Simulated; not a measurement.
TaTi3: equation of state with r2SCAN

TaTi3:

```xyz
4
Lattice="4.1331 0.0000 0.0000 0.0000 4.1331 0.0000 0.0000 0.0000 4.1331" Properties=species:S:1:pos:R:3 pbc="T T T"
Ta    0.0000    0.0000    0.0000
Ti    2.0665    2.0665    0.0000
Ti    2.0665    0.0000    2.0665
Ti    0.0000    2.0665    2.0665
```

The cell comes from a database or a generator and needn't be the stable form of this composition.

* Program: an electronic-structure code
* Task: equation of state
* Functional: r2SCAN
* Potentials or basis: built-in PAW
* Cutoff: 500 eV
* Density cutoff: 2000 eV
* k mesh: 7 × 7 × 7
* Occupations: fermi-dirac, width 0.05 eV
* Spin: no spin polarisation

* Equilibrium volume: 17.56 Å³/atom
* Bulk modulus: 134 GPa
* Pressure derivative of the bulk modulus: 3.5

Energy against volume, from the lowest point:
| volume (Å³/atom) | energy (meV/atom) |
| --- | --- |
| 16.591 | 24.08 |
| 16.944 | 9.30 |
| 17.297 | 1.46 |
| 17.650 | 0.00 |
| 18.003 | 4.36 |
| 18.356 | 14.02 |
| 18.709 | 28.52 |

All runs of the series together: 21 s on 2 threads of AMD EPYC 7R13 Processor (Zen 3), on a shared host.

Caveat: the PAW data sets were made with another functional, which shifts forces and pressure a little. The run has no spin-orbit coupling, so splittings on Ta are missing.
